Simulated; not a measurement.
# BBrCl radical: single points with varied inputs

How do the results and run time of BBrCl radical respond when the settings are drawn wide?

The runs use an electronic-structure code, Gaussian basis; the settings change from run to run.

### Step 1. The molecule

An earlier PBE0-D4 in a triple-zeta def2 set relaxation fixed the geometry.

3 atoms, charge 0, spin multiplicity 2.

Atoms are counted from 1 here; the program's logs count them from 0.

Bond lengths: Cl1–B2 1.715 Å, B2–Br3 1.883 Å. Angles: Cl1–B2–Br3 125.8°.

### Step 2. PBE/pcseg-2

This run has the search for lower states set to off.

The input, in.yaml:

```yaml
crystal:
  periodic: [false, false, false]
  atoms:
    - {symbol: Cl, position_ang: [-0.155366, 1.563297, 0.076609]}
    - {symbol: B, position_ang: [-0.479864, -0.085285, -0.269423]}
    - {symbol: Br, position_ang: [0.624329, -1.542812, 0.179614]}
basis:
  gaussian: {orbitals: pcseg-2}
magnetization: {spin_polarized: true, initial_magnetization: 1}
hamiltonian: {xc: {name: PBE}}
scf: {lower_state_search: off}
```

On the command line:

```sh
> dft run in.yaml --threads 4 --pin off --events-out ev --progress --plain --max-ram 10444MiB
```

The log of the run:

```text
Functional definition: PBE
  name "PBE"
  cite "Perdew, Burke & Ernzerhof, Phys. Rev. Lett. 77, 3865 (1996) doi:10.1103/PhysRevLett.77.3865"
  parent pbe
  parameter kappa = 0.804
  parameter beta = 0.06672455060314922
  exchange = pbe_x(kappa = kappa, mu = beta*pi^2/3)
  correlation = pbe_c(beta = beta)
these checks for a lower state are left out or cut short: stability, starts, cluster_reference, orbital_swaps, neighbouring_geometries, increment
817 factors; their error is unknown
mean field evaluation 1: about -83228.8741 eV, gradient 1.8e1 eV
mean field evaluation 2: about -83224.6829 eV, gradient 3.2e1 eV
mean field evaluation 4: about -83230.7450 eV, gradient 1.5e0 eV
mean field evaluation 8: about -83230.7031 eV, gradient 8.2e-2 eV
mean field evaluation 16: about -83230.7032 eV, gradient 5.7e-5 eV
mean field -83230.70315629 eV, -3058.6719251966 hartree, gradient 4.8e-6 eV, S^2 0.753257; 0 other end points of the search recorded, 0 dependent functions left out
reference -83230.70318828 eV, -3058.6719263723 hartree; 29, 28 occupied and 78, 79 virtual orbitals, 817 factors
Total energy: -83230.70318828 eV, -3058.6719263723 hartree
Checks for a lower state left out: stability, starts, cluster_reference, orbital_swaps, neighbouring_geometries, increment
```

It took 0.7 s on 4 threads of Arm Neoverse V1, shared host.

⟨S²⟩ 0.753.

### Step 3. revPBE/cc-pVDZ

Options: high accuracy.

Edit in.yaml of step 2 so:

```diff
@@ -7,5 +7,6 @@
 basis:
-  gaussian: {orbitals: pcseg-2}
+  gaussian: {orbitals: cc-pVDZ}
 magnetization: {spin_polarized: true, initial_magnetization: 1}
-hamiltonian: {xc: {name: PBE}}
-scf: {lower_state_search: off}
+hamiltonian: {xc: {name: revPBE}}
+accuracy: high
+output: {forces: true}
```

Launched as before.

The log of the run:

```text
Functional definition: revPBE
  name "revPBE"
  cite "Zhang & Yang, Phys. Rev. Lett. 80, 890 (1998) doi:10.1103/PhysRevLett.80.890"
  cite "Perdew, Burke & Ernzerhof, Phys. Rev. Lett. 77, 3865 (1996) doi:10.1103/PhysRevLett.77.3865"
  parameter kappa = 1.245
  parameter beta = 0.06672455060314922
  exchange = pbe_x(kappa = kappa, mu = beta*pi^2/3)
  correlation = pbe_c(beta = beta)
1197 factors; integrals over basis functions are off by at most 4.6e-9 eV
mean field evaluation 1: about -83235.2439 eV, gradient 1.1e1 eV
mean field evaluation 2: about -83233.7737 eV, gradient 1.9e1 eV
mean field evaluation 4: about -83236.1322 eV, gradient 7.0e-1 eV
mean field evaluation 8: about -83236.1345 eV, gradient 1.9e-2 eV
mean field evaluation 16: about -83236.1345 eV, gradient 5.4e-6 eV
mean field -83236.13445536 eV, -3058.8715217563 hartree, gradient 9.9e-8 eV, S^2 0.753351; 0 other end points of the search recorded, 0 dependent functions left out
the calculation of the forces begins
reference -83236.13445821 eV, -3058.8715218610 hartree; 29, 28 occupied and 30, 31 virtual orbitals, 1197 factors
Total energy: -83236.13445821 eV, -3058.8715218610 hartree
Atom 0 at    -0.155366     1.563297     0.076609 Å, force     0.158260     0.889840     0.177607 eV/Å
Atom 1 at    -0.479864    -0.085285    -0.269423 Å, force    -0.505079    -0.406821    -0.316047 eV/Å
Atom 2 at     0.624329    -1.542812     0.179614 Å, force     0.346820    -0.483019     0.138440 eV/Å
Dipole moment:     0.097781     0.026585     0.055807 e Å
```

Wall time 2.2 s (4 threads of Arm Neoverse V1, shared host).

Largest force 0.921 eV/Å, dipole 0.56 D, ⟨S²⟩ 0.753.

### Step 4. B3LYP/def2-TZVP

Edit in.yaml of step 3 so:

```diff
@@ -7,6 +7,5 @@
 basis:
-  gaussian: {orbitals: cc-pVDZ}
+  gaussian: {orbitals: def2-TZVP}
 magnetization: {spin_polarized: true, initial_magnetization: 1}
-hamiltonian: {xc: {name: revPBE}}
-accuracy: high
+hamiltonian: {xc: {name: B3LYP}}
 output: {forces: true}
```

The command is unchanged.

The log of the run:

```text
Functional definition: B3LYP
  name "B3LYP"
  cite "Stephens, Devlin, Chabalowski & Frisch, J. Phys. Chem. 98, 11623 (1994) doi:10.1021/j100096a001"
  cite "Becke, Phys. Rev. A 38, 3098 (1988) doi:10.1103/PhysRevA.38.3098"
  cite "Lee, Yang & Parr, Phys. Rev. B 37, 785 (1988) doi:10.1103/PhysRevB.37.785"
  cite "Vosko, Wilk & Nusair, Can. J. Phys. 58, 1200 (1980) doi:10.1139/p80-159"
  parameter a0 = 0.2
  parameter ax = 0.72
  parameter ac = 0.81
  exchange = (1 - a0 - ax)*slater_x + ax*b88_x + a0*exact_x
  correlation = (1 - ac)*vwn_rpa_c + ac*lyp_c
845 factors; their error is unknown
mean field evaluation 1: about -83245.8488 eV, gradient 1.1e1 eV
mean field evaluation 2: about -83245.5728 eV, gradient 1.3e1 eV
mean field evaluation 4: about -83246.5355 eV, gradient 8.3e-1 eV
mean field evaluation 8: about -83246.5394 eV, gradient 3.6e-2 eV
mean field evaluation 16: about -83246.9154 eV, gradient 3.3e-5 eV
mean field -83246.91536655 eV, -3059.2677129347 hartree, gradient 3.3e-5 eV, S^2 0.752862; 0 other end points of the search recorded, 0 dependent functions left out
the calculation of the forces begins
reference -83246.91557754 eV, -3059.2677206886 hartree; 29, 28 occupied and 87, 88 virtual orbitals, 845 factors
Total energy: -83246.91557754 eV, -3059.2677206886 hartree
Atom 0 at    -0.155366     1.563297     0.076609 Å, force     0.006195     0.218315     0.025864 eV/Å
Atom 1 at    -0.479864    -0.085285    -0.269423 Å, force    -0.132097     0.002783    -0.071405 eV/Å
Atom 2 at     0.624329    -1.542812     0.179614 Å, force     0.125902    -0.221097     0.045540 eV/Å
Dipole moment:     0.062097     0.028601     0.036649 e Å
```

It took 1.9 s on 4 threads of Arm Neoverse V1, shared host.

Largest force 0.258 eV/Å, dipole 0.37 D, ⟨S²⟩ 0.753.

### Step 5. PBE/aug-cc-pVTZ

Set apart from the defaults: atoms shaken by 0.03 Å.

The input, in.yaml:

```yaml
crystal:
  periodic: [false, false, false]
  atoms:
    - {symbol: Cl, position_ang: [-0.153570, 1.597443, 0.014693]}
    - {symbol: B, position_ang: [-0.476853, -0.048895, -0.270132]}
    - {symbol: Br, position_ang: [0.615734, -1.579965, 0.211691]}
basis:
  gaussian: {orbitals: aug-cc-pVTZ}
magnetization: {spin_polarized: true, initial_magnetization: 1}
hamiltonian: {xc: {name: PBE}}
output: {forces: true}
```

The command is unchanged.

The log of the run:

```text
Functional definition: PBE
  name "PBE"
  cite "Perdew, Burke & Ernzerhof, Phys. Rev. Lett. 77, 3865 (1996) doi:10.1103/PhysRevLett.77.3865"
  parent pbe
  parameter kappa = 0.804
  parameter beta = 0.06672455060314922
  exchange = pbe_x(kappa = kappa, mu = beta*pi^2/3)
  correlation = pbe_c(beta = beta)
1018 factors; their error is unknown
mean field evaluation 1: about -83228.3455 eV, gradient 1.9e1 eV
mean field evaluation 2: about -83223.0424 eV, gradient 3.4e1 eV
mean field evaluation 4: about -83230.4630 eV, gradient 1.5e0 eV
mean field evaluation 8: about -83230.4524 eV, gradient 6.9e-2 eV
mean field evaluation 16: about -83230.4524 eV, gradient 4.4e-5 eV
mean field -83230.45238035 eV, -3058.6627093509 hartree, gradient 4.4e-5 eV, S^2 0.753508; 0 other end points of the search recorded, 0 dependent functions left out
the calculation of the forces begins
reference -83230.45243384 eV, -3058.6627113167 hartree; 29, 28 occupied and 126, 127 virtual orbitals, 1018 factors
Total energy: -83230.45243384 eV, -3058.6627113167 hartree
Atom 0 at    -0.153570     1.597443     0.014693 Å, force     0.185908     0.484571     0.132473 eV/Å
Atom 1 at    -0.476853    -0.048895    -0.270132 Å, force     0.150647    -1.092946     0.006678 eV/Å
Atom 2 at     0.615734    -1.579965     0.211691 Å, force    -0.336555     0.608375    -0.139151 eV/Å
Dipole moment:     0.053373     0.087685     0.034547 e Å
```

It took 2.8 s on 4 threads of Arm Neoverse V1, shared host.

Largest force 1.103 eV/Å, dipole 0.52 D, ⟨S²⟩ 0.754.

### Step 6. PBEsol/cc-pVDZ

Options: restricted open-shell orbitals, D4 dispersion.

The input, in.yaml:

```yaml
crystal:
  periodic: [false, false, false]
  atoms:
    - {symbol: Cl, position_ang: [-0.155366, 1.563297, 0.076609]}
    - {symbol: B, position_ang: [-0.479864, -0.085285, -0.269423]}
    - {symbol: Br, position_ang: [0.624329, -1.542812, 0.179614]}
basis:
  gaussian: {orbitals: cc-pVDZ}
magnetization: {spin_polarized: false, initial_magnetization: 1}
hamiltonian: {xc: {name: PBEsol}, dispersion: d4}
```

Launched as before.

The log of the run:

```text
Functional definition: PBEsol
  name "PBEsol"
  cite "Perdew et al., Phys. Rev. Lett. 100, 136406 (2008) doi:10.1103/PhysRevLett.100.136406"
  cite "Perdew, Burke & Ernzerhof, Phys. Rev. Lett. 77, 3865 (1996) doi:10.1103/PhysRevLett.77.3865"
  parent pbesol
  exchange = pbesol_x
  correlation = pbesol_c
642 factors; integrals over basis functions are off by at most 1.1e-3 eV
mean field evaluation 1: about -83159.5871 eV, gradient 1.5e1 eV
mean field evaluation 2: about -83159.5861 eV, gradient 1.5e1 eV
mean field evaluation 4: about -83160.3916 eV, gradient 3.1e0 eV
mean field evaluation 8: about -83160.4195 eV, gradient 1.0e-1 eV
mean field evaluation 16: about -83100.1850 eV, gradient 2.7e2 eV
mean field -83160.41949786 eV, -3056.0890483894 hartree, gradient 1.9e-5 eV, S^2 0.750000; 0 other end points of the search recorded, 0 dependent functions left out
reference -83160.41952266 eV, -3056.0890493009 hartree; 29, 28 occupied and 30, 31 virtual orbitals, 642 factors
Total energy: -83160.44417969 eV, -3056.0899554300 hartree
```

Run time: 0.81 s. Hardware: 4 threads of Arm Neoverse V1, shared host.

### Step 7. wB97X-V/def2-SVP

This run has atoms shaken by 0.15 Å, the search for lower states set to off.

The input, in.yaml:

```yaml
crystal:
  periodic: [false, false, false]
  atoms:
    - {symbol: Cl, position_ang: [-0.132413, 1.527762, 0.264133]}
    - {symbol: B, position_ang: [-0.464923, -0.147964, -0.344064]}
    - {symbol: Br, position_ang: [0.751369, -1.687558, 0.161913]}
basis:
  gaussian: {orbitals: def2-SVP}
magnetization: {spin_polarized: true, initial_magnetization: 1}
hamiltonian: {xc: {name: wB97X-V}}
scf: {lower_state_search: off}
output: {forces: true}
```

Same command.

The log of the run:

```text
Functional definition: wB97X-V
  name "wB97X-V"
  cite "Mardirossian & Head-Gordon, Phys. Chem. Chem. Phys. 16, 9904 (2014) doi:10.1039/C3CP54374A"
  cite "Becke, J. Chem. Phys. 107, 8554 (1997) doi:10.1063/1.475007"
  cite "Vydrov & Van Voorhis, J. Chem. Phys. 133, 244103 (2010) doi:10.1063/1.3521275"
  parameter omega = 0.3/bohr
  parameter cx = 0.167
  parameter cx1 = 0.603
  parameter cx2 = 1.194
  parameter css0 = 0.556
  parameter css1 = -0.257
  parameter cos0 = 1.219
  parameter cos1 = -1.850
  parameter b = 6.0
  parameter c = 0.01
  exchange = spin_sum(e_x_unif_sr(omega)*poly(b97_u_x, 1 - cx, cx1, cx2)) + cx*exact_x_sr(omega) + exact_x_lr(omega)
  correlation = spin_sum(e_c_pw_same_spin*poly(b97_u_same, css0, css1))
      + integral(e_c_pw_opposite_spin*poly(b97_u_opposite, cos0, cos1)) + vv10(b, c)
these checks for a lower state are left out or cut short: stability, starts, cluster_reference, orbital_swaps, neighbouring_geometries, increment
609 factors; integrals over basis functions are off by at most 1.0e-3 eV
131 factors; integrals over basis functions are off by at most 1.4e-5 eV
mean field evaluation 1: about -83222.3945 eV, gradient 1.0e1 eV
mean field evaluation 2: about -83222.8939 eV, gradient 8.5e0 eV
mean field evaluation 4: about -83223.3852 eV, gradient 7.9e-1 eV
mean field evaluation 8: about -83223.4281 eV, gradient 4.4e-2 eV
mean field evaluation 16: about -83223.4282 eV, gradient 1.1e-4 eV
mean field -83223.42816835 eV, -3058.4045743212 hartree, gradient 4.7e-6 eV, S^2 0.752916; 0 other end points of the search recorded, 0 dependent functions left out
the calculation of the forces begins
reference -83223.42816774 eV, -3058.4045742986 hartree; 29, 28 occupied and 35, 36 virtual orbitals, 609 factors
Total energy: -83223.42816774 eV, -3058.4045742986 hartree
Atom 0 at    -0.132413     1.527762     0.264133 Å, force    -0.426529    -1.757265    -0.692254 eV/Å
Atom 1 at    -0.464923    -0.147964    -0.344064 Å, force     1.720351     0.226774     1.254517 eV/Å
Atom 2 at     0.751369    -1.687558     0.161913 Å, force    -1.293822     1.530491    -0.562263 eV/Å
Dipole moment:    -0.015658     0.055612     0.001507 e Å
Checks for a lower state left out: stability, starts, cluster_reference, orbital_swaps, neighbouring_geometries, increment
```

Wall time 2 s (4 threads of Arm Neoverse V1, shared host).

Largest force 2.141 eV/Å, dipole 0.28 D, ⟨S²⟩ 0.753.

### Step 8. BHLYP/cc-pVDZ

The input, in.yaml:

```yaml
crystal:
  periodic: [false, false, false]
  atoms:
    - {symbol: Cl, position_ang: [-0.155366, 1.563297, 0.076609]}
    - {symbol: B, position_ang: [-0.479864, -0.085285, -0.269423]}
    - {symbol: Br, position_ang: [0.624329, -1.542812, 0.179614]}
basis:
  gaussian: {orbitals: cc-pVDZ}
magnetization: {spin_polarized: true, initial_magnetization: 1}
hamiltonian: {xc: {name: BHLYP}}
output: {forces: true}
```

The command is unchanged.

The log of the run:

```text
Functional definition: BHLYP
  name "BHLYP"
  cite "Becke, J. Chem. Phys. 98, 1372 (1993) doi:10.1063/1.464304"
  cite "Becke, Phys. Rev. A 38, 3098 (1988) doi:10.1103/PhysRevA.38.3098"
  cite "Lee, Yang & Parr, Phys. Rev. B 37, 785 (1988) doi:10.1103/PhysRevB.37.785"
  parameter a = 0.5
  exchange = (1 - a)*b88_x + a*exact_x
  correlation = lyp_c
642 factors; integrals over basis functions are off by at most 1.1e-3 eV
mean field evaluation 1: about -83243.4754 eV, gradient 5.9e0 eV
mean field evaluation 2: about -83243.8106 eV, gradient 3.5e0 eV
mean field evaluation 4: about -83243.9143 eV, gradient 4.6e-1 eV
mean field evaluation 8: about -83244.0116 eV, gradient 1.8e-2 eV
mean field evaluation 16: about -83244.0116 eV, gradient 6.1e-5 eV
mean field -83244.01159155 eV, -3059.1610011718 hartree, gradient 6.0e-5 eV, S^2 0.753033; 0 other end points of the search recorded, 0 dependent functions left out
the calculation of the forces begins
reference -83244.01171998 eV, -3059.1610058917 hartree; 29, 28 occupied and 30, 31 virtual orbitals, 642 factors
Total energy: -83244.01171998 eV, -3059.1610058917 hartree
Atom 0 at    -0.155366     1.563297     0.076609 Å, force     0.076658     0.402215     0.083061 eV/Å
Atom 1 at    -0.479864    -0.085285    -0.269423 Å, force    -0.200524    -0.234964    -0.133046 eV/Å
Atom 2 at     0.624329    -1.542812     0.179614 Å, force     0.123865    -0.167252     0.049985 eV/Å
Dipole moment:     0.048120     0.020606     0.028239 e Å
```

Wall time 1.2 s (4 threads of Arm Neoverse V1, shared host).

Largest force 0.418 eV/Å, dipole 0.29 D, ⟨S²⟩ 0.753.

### Step 9. B97/pcseg-2

Options: a grid of angular degree 23.

Edit in.yaml of step 8 so:

```diff
@@ -7,5 +7,5 @@
 basis:
-  gaussian: {orbitals: cc-pVDZ}
+  gaussian: {orbitals: pcseg-2, final_grid: {core_spheres: 8, valence_spheres: 7, degree: 23}}
 magnetization: {spin_polarized: true, initial_magnetization: 1}
-hamiltonian: {xc: {name: BHLYP}}
+hamiltonian: {xc: {name: B97}}
 output: {forces: true}
```

The command is unchanged.

The log of the run:

```text
Functional definition: B97
  name "B97"
  cite "Becke, J. Chem. Phys. 107, 8554 (1997) doi:10.1063/1.475007"
  parameter cx = 0.1943
  parameter cx0 = 0.8094
  parameter cx1 = 0.5073
  parameter cx2 = 0.7481
  parameter css0 = 0.1737
  parameter css1 = 2.3487
  parameter css2 = -2.4868
  parameter cos0 = 0.9454
  parameter cos1 = 0.7471
  parameter cos2 = -4.5961
  exchange = spin_sum(e_x_unif_s*poly(b97_u_x, cx0, cx1, cx2)) + cx*exact_x
  correlation = spin_sum(e_c_pw_same_spin*poly(b97_u_same, css0, css1, css2))
      + integral(e_c_pw_opposite_spin*poly(b97_u_opposite, cos0, cos1, cos2))
837 factors; their error is unknown
mean field evaluation 1: about -83240.9555 eV, gradient 1.0e1 eV
mean field evaluation 2: about -83240.6617 eV, gradient 1.3e1 eV
mean field evaluation 4: about -83241.6356 eV, gradient 7.5e-1 eV
mean field evaluation 8: about -83241.6386 eV, gradient 2.3e-2 eV
mean field evaluation 16: about -83241.9434 eV, gradient 4.5e-5 eV
mean field -83241.94338706 eV, -3059.0849960588 hartree, gradient 4.5e-5 eV, S^2 0.752919; 0 other end points of the search recorded, 0 dependent functions left out
the calculation of the forces begins
reference -83241.94341509 eV, -3059.0849970888 hartree; 29, 28 occupied and 78, 79 virtual orbitals, 837 factors
Total energy: -83241.94341509 eV, -3059.0849970888 hartree
Atom 0 at    -0.155366     1.563297     0.076609 Å, force     0.028871     0.286348     0.045183 eV/Å
Atom 1 at    -0.479864    -0.085285    -0.269423 Å, force    -0.170265    -0.058661    -0.098452 eV/Å
Atom 2 at     0.624329    -1.542812     0.179614 Å, force     0.141394    -0.227686     0.053269 eV/Å
Dipole moment:     0.068580     0.021231     0.039408 e Å
```

Run time: 1.4 s. Hardware: 4 threads of Arm Neoverse V1, shared host.

Largest force 0.291 eV/Å, dipole 0.39 D, ⟨S²⟩ 0.753.

### Step 10. r2SCAN50/def2-TZVPP

Options: charge -1, multiplicity 1, atoms shaken by 0.08 Å, D4 dispersion.

The input, in.yaml:

```yaml
crystal:
  periodic: [false, false, false]
  atoms:
    - {symbol: Cl, position_ang: [-0.114155, 1.550760, 0.057832]}
    - {symbol: B, position_ang: [-0.424672, -0.011912, -0.209986]}
    - {symbol: Br, position_ang: [0.612164, -1.700393, 0.096321]}
basis:
  gaussian: {orbitals: def2-TZVPP}
total_charge: -1
hamiltonian: {xc: {name: r2SCAN50}, dispersion: d4}
output: {forces: true}
```

The command is unchanged.

The log of the run:

```text
Functional definition: r2SCAN50
  name "r2SCAN50"
  cite "Bursch, Neugebauer, Ehlert & Grimme, J. Chem. Phys. 156, 134105 (2022) doi:10.1063/5.0086040"
  cite "Furness, Kaplan, Ning, Perdew & Sun, J. Phys. Chem. Lett. 11, 8208 (2020) doi:10.1021/acs.jpclett.0c02405"
  cite "Furness, Kaplan, Ning, Perdew & Sun, J. Phys. Chem. Lett. 11, 9248 (2020) doi:10.1021/acs.jpclett.0c03077"
  parent r2scan
  parameter a = 0.5
  parameter k0 = 0.174
  parameter k1 = 0.065
  parameter a1 = 4.9479
  exchange = (1 - a)*r2scan_x(k0 = k0, k1 = k1, a1 = a1) + a*exact_x
  correlation = r2scan_c
1008 factors; their error is unknown
mean field evaluation 1: about -83241.9105 eV, gradient 1.7e1 eV
mean field evaluation 2: about -83242.4174 eV, gradient 1.2e1 eV
mean field evaluation 4: about -83242.6836 eV, gradient 8.6e-1 eV
mean field evaluation 8: about -83243.6571 eV, gradient 7.8e-2 eV
mean field evaluation 16: about -83243.6571 eV, gradient 7.1e-5 eV
mean field -83243.65710299 eV, -3059.1479739574 hartree, gradient 7.1e-5 eV, S^2 0.000000; 0 other end points of the search recorded, 0 dependent functions left out
the calculation of the forces begins
reference -83243.65710769 eV, -3059.1479741303 hartree; 29, 29 occupied and 92, 92 virtual orbitals, 1008 factors
Total energy: -83243.68294771 eV, -3059.1489237336 hartree
Atom 0 at    -0.114155     1.550760     0.057832 Å, force     2.443760     4.258253     1.423261 eV/Å
Atom 1 at    -0.424672    -0.011912    -0.209986 Å, force    -3.843168    -4.387161    -2.041665 eV/Å
Atom 2 at     0.612164    -1.700393     0.096321 Å, force     1.399408     0.128909     0.618405 eV/Å
Dipole moment:     0.737383    -0.024214     0.318009 e Å
```

Run time: 2.4 s. Hardware: 4 threads of Arm Neoverse V1, shared host.

Largest force 6.179 eV/Å.

### Step 11. All runs side by side

```csv
level,charge,multiplicity,geometry,functions,energy (eV),time
PBE/pcseg-2,0,2,relaxed,107,-83230.703,0.7 s
revPBE/cc-pVDZ,0,2,relaxed,59,-83236.134,2.2 s
B3LYP/def2-TZVP,0,2,relaxed,116,-83246.916,1.9 s
PBE/aug-cc-pVTZ,0,2,shaken,155,-83230.452,2.8 s
PBEsol/cc-pVDZ,0,2,relaxed,59,-83160.444,0.81 s
wB97X-V/def2-SVP,0,2,shaken,64,-83223.428,2 s
BHLYP/cc-pVDZ,0,2,relaxed,59,-83244.012,1.2 s
B97/pcseg-2,0,2,relaxed,107,-83241.943,1.4 s
r2SCAN50/def2-TZVPP,-1,1,shaken,121,-83243.683,2.4 s
```

### Step 12. What came out

| quantity | value |
| --- | --- |
| runs | 9 |
| quickest | PBE/pcseg-2, 0.7 s |
| slowest | PBE/aug-cc-pVTZ, 2.8 s |
| spread of total energies, same state and geometry | 86.5 eV |
| dipole, same state and geometry | 0.29 to 0.56 D |

Run time spans a factor of 4, from PBE/pcseg-2 to PBE/aug-cc-pVTZ. The jobs differ in tasks and options as well as level. Total energies at one charge and spin differ by 86 eV between levels, so only differences within one level mean anything. At the PBE0-D4/def2-TZVP geometry and in the same state, runs without warnings or point charges leave forces up to 0.92 eV/Å (revPBE/cc-pVDZ), against 2.1 eV/Å where the atoms were moved.
